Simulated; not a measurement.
# HfMoN3: a trial structure relaxed, part 3 of 3

Where does this trial cell of HfMoN3 go when cell and atoms are let free?

DFT PBE, scalar-relativistic, plane waves, PAW. The steps go on from the part before.

### 5 Changing settings: mp_grid.grid [15, 15, 15]

Contents of input.yaml:

```yaml
crystal:
  lattice:
    - [2.7215260478, 1.5712737963, 2.4977519329]
    - [-2.7215260478, 1.5712737963, 2.4977519329]
    - [0.0, -3.1425475926, 2.4977519328]
  atoms:
    - { symbol: Hf, position: [0.0751655605, 0.0751655605, 0.0751655605] }
    - { symbol: Mo, position: [0.4548587209, 0.4548587209, 0.4548587209] }
    - { symbol: "N", position: [0.9443177023, 0.4316790132, 0.4316790132] }
    - { symbol: "N", position: [0.4316790132, 0.9443177023, 0.4316790132] }
    - { symbol: "N", position: [0.4316790132, 0.4316790132, 0.9443177023] }
basis:
  ecutwfc: 420
kpoints:
  mp_grid: { grid: [15, 15, 15] }
hamiltonian:
  xc: pbe
scf:
  occupations: { method: gaussian, width: 0.1 }
output:
  forces: true
  eigenvalues: true
  stress: true
```

Started as:

```
$ dft run input.yaml --threads 1 --pin off --max-ram 2560MiB --backend cpu --events-out ev --progress --plain --runs-dir out
```

The program printed (excerpt; [...] marks lines left out):

```text
Warning: RAYON_NUM_THREADS=1 ignored (pool sized by the plan → 1); use --threads N
[...]
Pseudopotentials: kind: paw
Pseudopotential: Hf, paw, valence charge 26, recommended cutoff 420 eV (normal), Hf.paw
Pseudopotential: Mo, paw, valence charge 14, recommended cutoff 420 eV (normal), Mo.paw
Pseudopotential: N, paw, valence charge 5, recommended cutoff 420 eV (normal), N.paw
Functional definition: PBE
[...]
Crystal: 5 atoms, lattice volume = 64.086 Å³
[...]
  atom   2  Mo     0.00000000    -0.00000000     0.05221441
  atom   3  N     -0.00988548    -0.00570738    -0.02087313
  atom   4  N      0.00988548    -0.00570738    -0.02087313
  atom   5  N      0.00000000     0.01141477    -0.02087313
[...]
--- Stress (GPa, compression-positive) ---
        0.049301       0.000000       0.000000
        0.000000       0.049301       0.000000
        0.000000       0.000000      -0.092395
  P = ⅓ Tr σ = 0.0021 GPa (0.021 kbar)
--- Band table (eV; the first three rows and the last of 344) ---
[...]
```

It took 1.8 min on 1 thread of Intel Xeon at 2.50GHz (Skylake/Cascade Lake), shared host; peak memory 0.78 GiB.

```
    run     ending  energy change  pressure (GPa)  gap (eV)  force (eV/Å)  cycles     time
 step 4  converged              0             0.0      0.00          0.00       -  7.9 min
variant  converged  +0.4 meV/atom             0.0      0.00          0.05       7  1.8 min
```

Changing the k-point mesh moves the energy by +0.4 meV/atom, and the largest force goes from 0.00 to 0.05 eV/Å. Sampling errors of the energy have no fixed sign.

### 6 What came out

The summary covers parts 1 to 3. Changes of volume or cell count from the first structure of part 1.

| quantity | value |
| --- | --- |
| symmetry at the end (tolerance 0.05 Å) | space group R3m (No. 160) |
| conventional cell | a = 5.443 Å, b = 5.443 Å, c = 7.493 Å, α = 90.00°, β = 90.00°, γ = 120.00° |
| volume | 12.82 Å³/atom |
| energy over the elements (uncorrected; H, N, O, F and Cl as molecules) | -0.36 eV/atom |
| gap on the mesh | none (metal) |

In words: The space group R3m (No. 160) is kept, and the volume per atom grows by 7.6 % from the first guess. A negative formation energy is needed for stability but isn't enough; other structures and compounds were not set against it here. No finished test with a distortion of lower symmetry is shown, so the end may be a saddle point. Spin-orbit coupling is left out for Hf. A spin-polarised run here lost its starting moments, which speaks against magnetism, though one start doesn't rule it out. Where forces pass 15 eV/Å atoms stand far too close, the PAW spheres overlap strongly and those numbers are rough. Other magnetic orders were not searched.
